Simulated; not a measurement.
**Mo in [Kr] 4d5 5s1: an all-electron calculation**

Wanted: eigenvalues, radial structure and energy terms of neutral molybdenum.

Method: scalar-relativistic Kohn-Sham, r2SCAN, spin-polarised, spherical densities, finite nucleus; open shells are filled with parallel spins first. Code: a radial shooting solver on a logarithmic mesh, Libxc functionals.

**The experiment to reproduce.**

From NIST: ionisation energy of Mo 7.09243 eV.

The results are compared with them further down.

## 1. What is computed

| Quantity | Value |
| --- | --- |
| element | molybdenum (Z = 42) |
| charge | 0 |
| electrons | 42 |
| configuration | [Kr] 4d5 5s1 |
| nuclear rms radius | 4.4091 fm |

The outer shells:

Mo
```
[Kr] core
4d [↑ ][↑ ][↑ ][↑ ][↑ ]
5s [↑ ]
```

In the logs a row gives level, spin channel, occupation and eigenvalue; Etot, Ekin, Encl (electron-nucleus), Eh (Hartree) and Exc are energies, all in hartree; err is the last residual, it the number of iterations.

## 2. Self-consistent calculation

Settings of this run:

```text
Z 42
configuration [Kr] 4d5 5s1 5p0 6s0
relativity scalar-relativistic
functional r2scan,r2scan
spin polarised
nucleus finite rms 4.4091 fm
c 137.035999084
```

On the command line:

```sh
python run_ks.py task.json out
```

This one command runs every case of the session in turn.

Output:

```text
1s      1   1.0000        -730.02047906
2s      1   1.0000        -103.53265156
2p      1   3.0000         -92.45595493
3s      1   1.0000         -17.79225705
3p      1   3.0000         -14.12892411
3d      1   5.0000          -8.19024561
4s      1   1.0000          -2.45626567
4p      1   3.0000          -1.48774670
4d      1   5.0000          -0.17709308
5s      1   1.0000          -0.17935811
5p      1   0.0000          -0.04114373
6s      1   0.0000           0.00004863
1s      2   1.0000        -730.02124098
2s      2   1.0000        -103.50718225
2p      2   3.0000         -92.43767625
3s      2   1.0000         -17.78379315
3p      2   3.0000         -14.11791336
3d      2   5.0000          -8.16927087
4s      2   1.0000          -2.33355493
4p      2   3.0000          -1.34682146
4d      2   0.0000           0.00015364
5s      2   0.0000          -0.02950914
5p      2   0.0000           0.00006128
6s      2   0.0000          -0.00018238
Etot -4049.3616762875195
Ekin 4175.305993198968
Encl -9759.740281703042
Eh 1659.2411522130183
Exc -124.16853999646435
err 1.1879378190971676e-07
it 13
```

Residual by iteration: 3.0e+00, 2.1e+00, 2.3e-01, 2.0e-02, 2.6e-03, 2.0e-04, 1.1e-04, 2.2e-05, 1.1e-05, 8.2e-06, 5.5e-06, 1.2e-07, 1.2e-07.

## 3. Radial structure

From the orbitals of this run (lengths in bohr):

| level | occupation | energy (eV) | <r> | outermost maximum (interpolated) | 90 % within | nodes |
| --- | --- | --- | --- | --- | --- | --- |
| 1s down | 1 | -19864.9 | 0.03517 | 0.0229 | 0.0630 | 0 |
| 1s up | 1 | -19864.9 | 0.03517 | 0.0229 | 0.0630 | 0 |
| 2s up | 1 | -2817.3 | 0.1536 | 0.130 | 0.237 | 1 |
| 2s down | 1 | -2816.6 | 0.1536 | 0.129 | 0.237 | 1 |
| 2p up | 3 | -2515.9 | 0.1340 | 0.104 | 0.218 | 0 |
| 2p down | 3 | -2515.4 | 0.1339 | 0.104 | 0.218 | 0 |
| 3s up | 1 | -484.15 | 0.4278 | 0.383 | 0.632 | 2 |
| 3s down | 1 | -483.92 | 0.4279 | 0.383 | 0.632 | 2 |
| 3p up | 3 | -384.47 | 0.4299 | 0.377 | 0.649 | 1 |
| 3p down | 3 | -384.17 | 0.4299 | 0.377 | 0.649 | 1 |
| 3d up | 5 | -222.87 | 0.4153 | 0.323 | 0.663 | 0 |
| 3d down | 5 | -222.30 | 0.4153 | 0.324 | 0.663 | 0 |
| 4s up | 1 | -66.838 | 1.118 | 0.995 | 1.63 | 3 |
| 4s down | 1 | -63.499 | 1.106 | 0.986 | 1.61 | 3 |
| 4p up | 3 | -40.484 | 1.250 | 1.08 | 1.86 | 2 |
| 4p down | 3 | -36.649 | 1.230 | 1.07 | 1.82 | 2 |
| 5s up | 1 | -4.881 | 3.418 | 2.87 | 5.09 | 4 |
| 4d up | 5 | -4.819 | 1.955 | 1.39 | 3.22 | 1 |
| 5p up | 0 | -1.120 | 4.793 | 3.76 | 7.47 | 3 |

The radial density on a logarithmic grid:

| r (bohr) | 4πr²ρ (e/bohr) |
| --- | --- |
| 0.00139 | 1.511 |
| 0.00220 | 3.364 |
| 0.00344 | 7.111 |
| 0.00543 | 14.33 |
| 0.00856 | 26.25 |
| 0.0134 | 41.17 |
| 0.0211 | 52.24 |
| 0.0334 | 50.21 |
| 0.0526 | 45.10 |
| 0.0824 | 58.72 |
| 0.130 | 62.37 |
| 0.205 | 41.33 |
| 0.321 | 49.76 |
| 0.507 | 30.90 |
| 0.799 | 11.37 |
| 1.26 | 10.15 |
| 1.97 | 3.660 |
| 3.11 | 1.058 |
| 4.91 | 0.1993 |
| 7.69 | 0.009366 |

Electron localisation function: r (bohr), ELF and a bar.

```
  0.00120  1.00 ##############################
  0.00189  1.00 ##############################
  0.00296  1.00 ##############################
  0.00466  1.00 ##############################
  0.00736  1.00 ##############################
   0.0116  1.00 ##############################
   0.0182  0.98 #############################
   0.0287  0.85 ##########################
   0.0452  0.37 ###########
   0.0708  0.45 ##############
    0.112  0.77 #######################
    0.176  0.41 ############
    0.278  0.51 ###############
    0.435  0.77 #######################
    0.686  0.20 ######
     1.08  0.73 ######################
     1.70  0.59 ##################
     2.67  0.38 ###########
     4.22  0.36 ###########
     6.66  0.08 ##
```

Slater integrals of the outer shells (eV):

| integral | shells | value |
| --- | --- | --- |
| F0 | 4d, 4d | 12.794 |
| F2 | 4d, 4d | 6.163 |
| F4 | 4d, 4d | 3.946 |
| F0 | 4d, 5s | 8.580 |
| G2 | 4d, 5s | 2.023 |
| F0 | 4d, 4p | 15.271 |
| F2 | 4d, 4p | 7.064 |
| G1 | 4d, 4p | 8.603 |
| G3 | 4d, 4p | 5.188 |
| F0 | 4d, 4s | 15.762 |

X-ray form factor f at sin θ/λ (1/Å): 0.05: 41.05, 0.15: 35.92, 0.25: 30.65, 0.4: 24.64, 0.6: 19.58, 1: 12.95, 1.5: 7.83.

## 4. Summary of results

| quantity | value |
| --- | --- |
| total energy | -4049.36168 hartree |
| exchange-correlation share of it | 3.07 % |
| −T/E | 1.0311 |
| highest occupied level | 4d up, -4.819 eV |
| most extended occupied level | 5s up, <r> = 3.42 bohr |
| radius at density 0.001 e/bohr³ | 4.62 bohr |
| maxima of the radial density | 4 |
| ionisation energy, NIST | 7.092 (exp.) eV |

5 principal shells are occupied and 4 maxima appear in the radial density; where shells overlap, one shows as a shoulder or not at all. −T/E is 1.031: with relativity the kinetic term as defined here no longer equals −E. The top level binds by 4.819 eV, 68 % of the NIST ionisation energy of 7.092 eV; the potential of a semilocal functional falls off too fast, so its top eigenvalue is too shallow. Open shells are spherical and high-spin; term and fine-structure splittings are not resolved.

Run time: the run behind this took 0.2 s (wall time) on one thread (processor not recorded).
